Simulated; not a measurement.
# Sc: a listed cell, distorted in several ways

A set of self-consistent runs on Sc under random distortions, further strains and shifts, swapped elements, to map its energy surface near the listed cell.

Method: DFT PBE, scalar-relativistic, plane waves, PAW.

## 1. The starting structure

Symmetry: P-1, No. 2, triclinic system. The conventional cell has a = 3.202 Å, b = 3.216 Å, c = 3.226 Å, α = 61.44°, β = 61.31°, γ = 62.16°. Sc (site symmetry -1) is surrounded by 12 Sc at 3.20 to 3.31 Å.

Cell or atoms stand a little off a more symmetric structure (Fm-3m at a tolerance of 0.3 Å), so results at this geometry aren't those of that ideal crystal.

As a file:

```cif
data_structure
_symmetry_space_group_name_H-M 'P-1'
_symmetry_Int_Tables_number 2
_cell_length_a 3.2020
_cell_length_b 3.2164
_cell_length_c 3.2263
_cell_angle_alpha 61.436
_cell_angle_beta 61.307
_cell_angle_gamma 62.160
_cell_volume 24.35
loop_
_atom_site_label
_atom_site_type_symbol
_atom_site_symmetry_multiplicity
_atom_site_Wyckoff_symbol
_atom_site_fract_x
_atom_site_fract_y
_atom_site_fract_z
_atom_site_occupancy
Sc1 Sc 1 a 0.00000 0.00000 0.00000 1
```

The structure comes from the Materials Project (structure only).

## 2. One element swapped, cell strained: Sc → Tl, first probe

Against the listed cell: Tl takes all sites of Sc, and lengths are scaled by 0.912 as a first guess of the size; strain xx, yy, zz, yz, xz, xy = -2.5, -3.7, +5.0, +1.8, -6.0, +4.7 %.

input.yaml

```yaml
crystal:
  lattice:
    - [2.8477635062, 0.1359873126, -0.1751661391]
    - [1.4567366452, 2.5611114171, -0.034744744]
    - [1.2706980673, 0.92385376, 2.4898461299]
  atoms:
    - { symbol: Tl, position: [0.0, 0.0, 0.0] }
basis:
  ecutwfc: 420
kpoints:
  mp_grid: { grid: [8, 8, 8] }
hamiltonian:
  xc: pbe
scf:
  occupations: { method: gaussian, width: 0.1 }
output:
  forces: true
  stress: true
  eigenvalues: true
```

Run with:

```
$ dft run input.yaml --threads 1 --pin off --max-ram 1331MiB --backend cpu --events-out ev --progress --plain --runs-dir out
```

The log of the run, cut to the lines that bear on the results:

```text
Warning: RAYON_NUM_THREADS=1 ignored (pool sized by the plan → 1); use --threads N
[...]
Pseudopotentials: kind: paw
Pseudopotential: Tl, paw, valence charge 13, recommended cutoff 420 eV (normal), Tl.paw
Functional definition: PBE
[...]
Crystal: 1 atoms, lattice volume = 18.086 Å³
Basis set: ecut = 420 eV, 351 PW (Γ), exchange–correlation on 40×40×40 points (8 copies of the dense FFT grid, shifted against one another)
Bands: 11, of which v1, the nominal top of the filled ones, is band 7 counted from 1 (6 counted from 0)
Symmetry: 2 space group operations
Space group: P-1 (ITA 2), of the structure as read, at distance tolerance 2.6e-5 Å
k-points: 260 of 512
[...]
SCF iter   1: F=—  HF=-11442.586156 eV  |F-HF|=—  |Δ(HF+E_count)|=         —  Δρ=3.10e-3  dr2=1.73e-3  ethr=1.77e-3  ⟨swp⟩=5.2  Hψ=18268  notcnv=0
[...]
SCF iter   6: F=-11442.585307 eV  HF=-11442.585307 eV  |F-HF|=3.69e-9  |Δ(HF+E_count)|=   1.18e-8  Δρ=4.92e-6  dr2=4.66e-9  ethr=2.86e-10  ⟨swp⟩=3.3  Hψ=10307  notcnv=0
[...]
SCF converged after 6 iterations
Free energy (F): -11442.585307 eV
[...]
E sigma→0 (E₀):  -11442.584482 eV
Entropy (-TS):   -0.001650 eV (-1.650 meV/atom)
Fermi energy:    19.104756 eV
[...]
--- Forces (eV/Å), atoms counted from 1 ---
  atom   1  Tl     0.00000000     0.00000000     0.00000000
[...]
--- Stress (GPa, compression-positive) ---
       73.543351      -3.086517      -0.132567
       -3.086517      73.040696       2.378762
       -0.132567       2.378762      53.936681
  P = ⅓ Tr σ = 66.8402 GPa (668.402 kbar)
--- Band table (eV; the first three rows and the last of 260) ---
  k-point 0: bands = ["4.6580", "5.5944", "5.9339", "6.3458", "6.5808", "7.1594", "29.0983", "31.3979", "33.6703", "34.0114", "36.3841"]
[...]
```

Run time: 5.7 s. Hardware: 1 thread of an x86-64 CPU, shared host; peak memory 0.35 GiB.

## 3. Substitution of an element, cell strained: Sc → Tl

input.yaml: that of step 2 with these lines changed.

```diff
@@ -10,3 +10,3 @@
 kpoints:
-  mp_grid: { grid: [8, 8, 8] }
+  mp_grid: { grid: [18, 18, 16] }
 hamiltonian:
```

Run with:

```
$ dft run input.yaml --threads 1 --pin off --max-ram 1331MiB --backend cpu --events-out ev --progress --plain --runs-dir out
```

The log of the run, cut to the lines that bear on the results:

```text
Warning: RAYON_NUM_THREADS=1 ignored (pool sized by the plan → 1); use --threads N
[...]
Pseudopotentials: kind: paw
Pseudopotential: Tl, paw, valence charge 13, recommended cutoff 420 eV (normal), Tl.paw
Functional definition: PBE
[...]
Crystal: 1 atoms, lattice volume = 18.086 Å³
Basis set: ecut = 420 eV, 351 PW (Γ), exchange–correlation on 40×40×40 points (8 copies of the dense FFT grid, shifted against one another)
Bands: 11, of which v1, the nominal top of the filled ones, is band 7 counted from 1 (6 counted from 0)
Symmetry: 2 space group operations
Space group: P-1 (ITA 2), of the structure as read, at distance tolerance 2.6e-5 Å
k-points: 2596 of 5184
[...]
SCF iter   1: F=—  HF=-11442.582000 eV  |F-HF|=—  |Δ(HF+E_count)|=         —  Δρ=3.13e-3  dr2=1.69e-3  ethr=1.77e-3  ⟨swp⟩=5.2  Hψ=182424  notcnv=0
[...]
SCF iter   6: F=-11442.581138 eV  HF=-11442.581138 eV  |F-HF|=6.64e-9  |Δ(HF+E_count)|=   2.41e-8  Δρ=6.60e-6  dr2=8.42e-9  ethr=5.27e-10  ⟨swp⟩=3.5  Hψ=114542  notcnv=0
[...]
SCF converged after 6 iterations
Free energy (F): -11442.581138 eV
[...]
E sigma→0 (E₀):  -11442.580328 eV
Entropy (-TS):   -0.001621 eV (-1.621 meV/atom)
Fermi energy:    19.150506 eV
[...]
--- Forces (eV/Å), atoms counted from 1 ---
  atom   1  Tl     0.00000000     0.00000000     0.00000000
[...]
--- Stress (GPa, compression-positive) ---
       72.211486      -1.666763      -0.147525
       -1.666763      72.746066       0.327601
       -0.147525       0.327601      55.293711
  P = ⅓ Tr σ = 66.7504 GPa (667.504 kbar)
--- Band table (eV; the first three rows and the last of 2596) ---
  k-point 0: bands = ["4.6565", "5.5922", "5.9328", "6.3441", "6.5803", "7.1573", "29.0966", "31.3967", "33.6690", "34.0121", "36.3827"]
[...]
```

It took 63 s on 1 thread of an x86-64 CPU, shared host; peak memory 0.8 GiB.

## 4. A distortion that keeps the symmetry

What differs from the listed cell: strain xx, yy, zz, yz, xz, xy = +4.1, +6.7, -0.5, +1.0, -1.8, -4.0 %.

input.yaml

```yaml
crystal:
  lattice:
    - [3.3346829939, -0.1280784673, -0.0570269376]
    - [1.450604583, 2.9759504573, 0.0020017209]
    - [1.5285143694, 0.9540303962, 2.6419473299]
  atoms:
    - { symbol: Sc, position: [0.0, 0.0, 0.0] }
basis:
  ecutwfc: 420
kpoints:
  mp_grid: { grid: [16, 16, 16] }
hamiltonian:
  xc: pbe
scf:
  occupations: { method: gaussian, width: 0.1 }
output:
  forces: true
  stress: true
  eigenvalues: true
  populations: true
```

Run with:

```
$ dft run input.yaml --threads 1 --pin off --max-ram 1331MiB --backend cpu --events-out ev --progress --plain --runs-dir out
```

The log of the run, cut to the lines that bear on the results:

```text
Warning: RAYON_NUM_THREADS=1 ignored (pool sized by the plan → 1); use --threads N
[...]
Pseudopotentials: kind: paw
Pseudopotential: Sc, paw, valence charge 11, recommended cutoff 420 eV (normal), Sc.paw
Functional definition: PBE
[...]
Crystal: 1 atoms, lattice volume = 26.883 Å³
Basis set: ecut = 420 eV, 535 PW (Γ), exchange–correlation on 48×48×48 points (8 copies of the dense FFT grid, shifted against one another)
Bands: 10, of which v1, the nominal top of the filled ones, is band 6 counted from 1 (5 counted from 0)
Symmetry: 2 space group operations
Space group: P-1 (ITA 2), of the structure as read, at distance tolerance 3.0e-5 Å
k-points: 2052 of 4096
[...]
SCF iter   1: F=—  HF=-2135.696167 eV  |F-HF|=—  |Δ(HF+E_count)|=         —  Δρ=1.47e-3  dr2=2.98e-4  ethr=1.77e-3  ⟨swp⟩=4.1  Hψ=105014  notcnv=0
[...]
SCF iter   6: F=-2135.695878 eV  HF=-2135.695878 eV  |F-HF|=2.19e-10  |Δ(HF+E_count)|=   8.52e-9  Δρ=6.38e-6  dr2=7.62e-9  ethr=4.92e-10  ⟨swp⟩=2.3  Hψ=63456  notcnv=0
[...]
SCF converged after 6 iterations
Free energy (F): -2135.695878 eV
[...]
E sigma→0 (E₀):  -2135.690924 eV
Entropy (-TS):   -0.009910 eV (-9.910 meV/atom)
Fermi energy:    8.350506 eV
[...]
--- Forces (eV/Å), atoms counted from 1 ---
  atom   1  Sc     0.00000000     0.00000000     0.00000000
[...]
--- Stress (GPa, compression-positive) ---
       -3.867393       2.728633       1.976753
        2.728633      -5.243735       0.249723
        1.976753       0.249723      -1.857268
  P = ⅓ Tr σ = -3.6561 GPa (-36.561 kbar)
--- Band table (eV; the first three rows and the last of 2052) ---
  k-point 0: bands = ["-41.3216", "-19.7971", "-19.7723", "-19.7371", "3.3560", "9.2763", "9.7635", "10.2357", "10.9674", "11.2583"]
[...]
--- Löwdin populations: 1 site ---
  site symbol       q [e]
     0     Sc     10.8369
  spilling = 0.014824 (of n_electrons = 11.000000)
```

It took 71 s on 1 thread of an x86-64 CPU, shared host; peak memory 0.79 GiB.

By site:

```csv
atom,Löwdin electrons
Sc1,10.84
```

The Löwdin counts miss 0.16 of the 11 electrons, which the atomic orbitals do not span, so they are no charges.

## 5. Random moves and strain, cell strained

Against the listed cell: strain xx, yy, zz, yz, xz, xy = +4.0, +5.7, +4.4, +0.1, -0.3, -0.5 %.

input.yaml

```yaml
crystal:
  lattice:
    - [3.3305204437, -0.0154014357, -0.0082610611]
    - [1.5487371507, 2.9994865424, -0.0013441531]
    - [1.599830121, 0.9743318642, 2.7891279583]
  atoms:
    - { symbol: Sc, position: [0.0, 0.0, 0.0] }
basis:
  ecutwfc: 420
kpoints:
  mp_grid: { grid: [16, 16, 16] }
hamiltonian:
  xc: pbe
scf:
  occupations: { method: gaussian, width: 0.1 }
output:
  forces: true
  stress: true
  eigenvalues: true
```

Run with:

```
$ dft run input.yaml --threads 1 --pin off --max-ram 1331MiB --backend cpu --events-out ev --progress --plain --runs-dir out
```

The log of the run, cut to the lines that bear on the results:

```text
Warning: RAYON_NUM_THREADS=1 ignored (pool sized by the plan → 1); use --threads N
[...]
Pseudopotentials: kind: paw
Pseudopotential: Sc, paw, valence charge 11, recommended cutoff 420 eV (normal), Sc.paw
Functional definition: PBE
[...]
Crystal: 1 atoms, lattice volume = 27.961 Å³
Basis set: ecut = 420 eV, 541 PW (Γ), exchange–correlation on 48×48×48 points (8 copies of the dense FFT grid, shifted against one another)
Bands: 10, of which v1, the nominal top of the filled ones, is band 6 counted from 1 (5 counted from 0)
Symmetry: 2 space group operations
Space group: P-1 (ITA 2), of the structure as read, at distance tolerance 3.0e-5 Å
k-points: 2052 of 4096
[...]
SCF iter   1: F=—  HF=-2135.698994 eV  |F-HF|=—  |Δ(HF+E_count)|=         —  Δρ=1.37e-3  dr2=2.62e-4  ethr=1.77e-3  ⟨swp⟩=4.1  Hψ=104229  notcnv=0
[...]
SCF iter   6: F=-2135.698713 eV  HF=-2135.698713 eV  |F-HF|=6.39e-9  |Δ(HF+E_count)|=   1.78e-9  Δρ=9.13e-6  dr2=2.16e-8  ethr=8.60e-10  ⟨swp⟩=2.3  Hψ=63395  notcnv=0
[...]
SCF converged after 6 iterations
Free energy (F): -2135.698713 eV
[...]
E sigma→0 (E₀):  -2135.693034 eV
Entropy (-TS):   -0.011358 eV (-11.358 meV/atom)
Fermi energy:    7.935534 eV
[...]
--- Forces (eV/Å), atoms counted from 1 ---
  atom   1  Sc     0.00000000     0.00000000     0.00000000
[...]
--- Stress (GPa, compression-positive) ---
       -4.213875       0.906126       0.455140
        0.906126      -6.063663       0.386737
        0.455140       0.386737      -5.412740
  P = ⅓ Tr σ = -5.2301 GPa (-52.301 kbar)
--- Band table (eV; the first three rows and the last of 2052) ---
  k-point 0: bands = ["-41.8449", "-20.3180", "-20.3125", "-20.2996", "3.0218", "9.1424", "9.2777", "9.5695", "10.4456", "10.5762"]
[...]
```

It took 57 s on 1 thread of an x86-64 CPU, shared host; peak memory 0.86 GiB.

## 6. Substitution of an element, cell strained: Sc → Al, first probe

The change: Al takes all sites of Sc, and lengths are scaled by 0.827 as a first guess of the size; strain xx, yy, zz, yz, xz, xy = +2.2, +2.2, +2.2, +0.0, +0.0, +0.0 %.

input.yaml

```yaml
crystal:
  lattice:
    - [2.7055444227, 0.0, 0.0]
    - [1.2692280186, 2.4031982618, 0.0]
    - [1.3088448505, 0.7828147959, 2.2595886067]
  atoms:
    - { symbol: Al, position: [0.0, 0.0, 0.0] }
basis:
  ecutwfc: 420
kpoints:
  mp_grid: { grid: [8, 8, 8] }
hamiltonian:
  xc: pbe
scf:
  occupations: { method: gaussian, width: 0.1 }
output:
  forces: true
  stress: true
  eigenvalues: true
```

Run with:

```
$ dft run input.yaml --threads 1 --pin off --max-ram 1331MiB --backend cpu --events-out ev --progress --plain --runs-dir out
```

The log of the run, cut to the lines that bear on the results:

```text
Warning: RAYON_NUM_THREADS=1 ignored (pool sized by the plan → 1); use --threads N
[...]
Pseudopotentials: kind: paw
Pseudopotential: Al, paw, valence charge 3, recommended cutoff 420 eV (normal), Al.paw
Functional definition: PBE
[...]
Crystal: 1 atoms, lattice volume = 14.692 Å³
Basis set: ecut = 420 eV, 289 PW (Γ), exchange–correlation on 40×40×40 points (8 copies of the dense FFT grid, shifted against one another)
Bands: 6, of which v1, the nominal top of the filled ones, is band 2 counted from 1 (1 counted from 0)
Symmetry: 2 space group operations
Space group: P-1 (ITA 2), of the structure as read, at distance tolerance 2.4e-5 Å
k-points: 260 of 512
[...]
SCF iter   1: F=—  HF=-537.429547 eV  |F-HF|=—  |Δ(HF+E_count)|=         —  Δρ=1.60e-3  dr2=3.50e-4  ethr=1.77e-3  ⟨swp⟩=4.8  Hψ=13497  notcnv=0
[...]
SCF iter   6: F=-537.429489 eV  HF=-537.429489 eV  |F-HF|=0.00e0  |Δ(HF+E_count)|=  3.87e-12  Δρ=1.57e-8  dr2=3.12e-14  ethr=1.00e-12  ⟨swp⟩=2.2  Hψ=5274  notcnv=0
[...]
SCF converged after 6 iterations
Free energy (F): -537.429489 eV
[...]
E sigma→0 (E₀):  -537.428218 eV
Entropy (-TS):   -0.002542 eV (-2.542 meV/atom)
Fermi energy:    9.104358 eV
[...]
--- Forces (eV/Å), atoms counted from 1 ---
  atom   1  Al     0.00000000     0.00000000     0.00000000
[...]
--- Stress (GPa, compression-positive) ---
       14.693582       2.104061       0.646154
        2.104061      12.186851      -0.080731
        0.646154      -0.080731       9.390954
  P = ⅓ Tr σ = 12.0905 GPa (120.905 kbar)
--- Band table (eV; the first three rows and the last of 260) ---
  k-point 0: bands = ["-2.7435", "21.8491", "22.0838", "23.2074", "24.3341", "24.5502"]
[...]
```

It took 3.5 s on 1 thread of an x86-64 CPU, shared host; peak memory 0.3 GiB.

## 7. Substitution of an element, cell strained: Sc → Al

input.yaml: that of step 6 with these lines changed.

```diff
@@ -10,3 +10,3 @@
 kpoints:
-  mp_grid: { grid: [8, 8, 8] }
+  mp_grid: { grid: [18, 18, 18] }
 hamiltonian:
```

Run with:

```
$ dft run input.yaml --threads 1 --pin off --max-ram 1331MiB --backend cpu --events-out ev --progress --plain --runs-dir out
```

The log of the run, cut to the lines that bear on the results:

```text
Warning: RAYON_NUM_THREADS=1 ignored (pool sized by the plan → 1); use --threads N
[...]
Pseudopotentials: kind: paw
Pseudopotential: Al, paw, valence charge 3, recommended cutoff 420 eV (normal), Al.paw
Functional definition: PBE
[...]
Crystal: 1 atoms, lattice volume = 14.692 Å³
Basis set: ecut = 420 eV, 289 PW (Γ), exchange–correlation on 40×40×40 points (8 copies of the dense FFT grid, shifted against one another)
Bands: 6, of which v1, the nominal top of the filled ones, is band 2 counted from 1 (1 counted from 0)
Symmetry: 2 space group operations
Space group: P-1 (ITA 2), of the structure as read, at distance tolerance 2.4e-5 Å
k-points: 2920 of 5832
[...]
SCF iter   1: F=—  HF=-537.438658 eV  |F-HF|=—  |Δ(HF+E_count)|=         —  Δρ=9.26e-4  dr2=9.30e-5  ethr=1.77e-3  ⟨swp⟩=4.9  Hψ=151642  notcnv=0  defer=1
[...]
SCF iter   6: F=-537.438654 eV  HF=-537.438654 eV  |F-HF|=1.14e-13  |Δ(HF+E_count)|=  1.51e-11  Δρ=4.91e-8  dr2=3.70e-13  ethr=1.54e-12  ⟨swp⟩=2.1  Hψ=57342  notcnv=0
[...]
SCF converged after 6 iterations
Free energy (F): -537.438654 eV
[...]
E sigma→0 (E₀):  -537.437792 eV
Entropy (-TS):   -0.001724 eV (-1.724 meV/atom)
Fermi energy:    9.193740 eV
[...]
--- Forces (eV/Å), atoms counted from 1 ---
  atom   1  Al     0.00000000     0.00000000     0.00000000
[...]
--- Stress (GPa, compression-positive) ---
       13.280704       1.771907       0.516654
        1.771907      10.816937       0.608294
        0.516654       0.608294      11.472730
  P = ⅓ Tr σ = 11.8568 GPa (118.568 kbar)
--- Band table (eV; the first three rows and the last of 2920) ---
  k-point 0: bands = ["-2.7449", "21.8467", "22.0814", "23.2052", "24.3320", "24.5480"]
[...]
```

Wall time 35 s (1 thread of an x86-64 CPU, shared host); peak memory 0.65 GiB.

## 8. Substitution of an element, cell strained: Sc → In, first probe

The change: In takes all sites of Sc, and lengths are scaled by 0.901 as a first guess of the size; strain xx, yy, zz, yz, xz, xy = +0.4, +3.9, +1.3, +1.2, +0.1, -0.3 %.

input.yaml

```yaml
crystal:
  lattice:
    - [2.897709475, -0.0092337041, 0.0019333068]
    - [1.3511748701, 2.6574447915, 0.0315613032]
    - [1.4007503594, 0.8913993344, 2.4516766216]
  atoms:
    - { symbol: In, position: [0.0, 0.0, 0.0] }
basis:
  ecutwfc: 420
kpoints:
  mp_grid: { grid: [8, 8, 8] }
hamiltonian:
  xc: pbe
scf:
  occupations: { method: gaussian, width: 0.1 }
output:
  forces: true
  stress: true
  eigenvalues: true
```

Run with:

```
$ dft run input.yaml --threads 1 --pin off --max-ram 1331MiB --backend cpu --events-out ev --progress --plain --runs-dir out
```

The log of the run, cut to the lines that bear on the results:

```text
[...]
SCF converged after 6 iterations
Free energy (F): -5597.173279 eV
[...]
E sigma→0 (E₀):  -5597.172360 eV
Entropy (-TS):   -0.001838 eV (-1.838 meV/atom)
Fermi energy:    15.872575 eV
[...]
--- Forces (eV/Å), atoms counted from 1 ---
  atom   1  In     0.00000000     0.00000000     0.00000000
[...]
--- Stress (GPa, compression-positive) ---
       38.010573       0.419945       1.471252
        0.419945      35.555027       3.269105
        1.471252       3.269105      32.659423
  P = ⅓ Tr σ = 35.4083 GPa (354.083 kbar)
--- Band table (eV; the first three rows and the last of 260) ---
  k-point 0: bands = ["0.3752", "0.4898", "0.5906", "0.8466", "0.9671", "3.5248", "27.4483", "28.5709", "29.1543", "30.5304", "32.0968"]
[...]
```

Run time: 6.9 s. Hardware: 1 thread of an x86-64 CPU, shared host; peak memory 0.35 GiB.

## 9. Results

```
step                                                case  energy (meV/atom)  pressure (GPa)  largest force (eV/Å)  gap on the mesh (eV)
   3  substitution of an element, cell strained: Sc → Tl                n/a            66.8                  0.00                  0.00
   4                a distortion that keeps the symmetry               +0.0            -3.7                  0.00                  0.00
   5              random moves and strain, cell strained               -2.1            -5.2                  0.00                  0.00
   7  substitution of an element, cell strained: Sc → Al                n/a            11.9                  0.00                  0.00
```

Energies are counted from step 4, with the smearing taken to zero. Other atoms or functionals have another zero of energy (n/a). A gap of 0.00 means none on the mesh at this level.

What this shows: With one atom in the cell, moving it shifts the whole crystal, so no force arises from that. The distorted cells of the listed formula and level show no gap on the mesh. Spin-orbit coupling is left out for Tl.
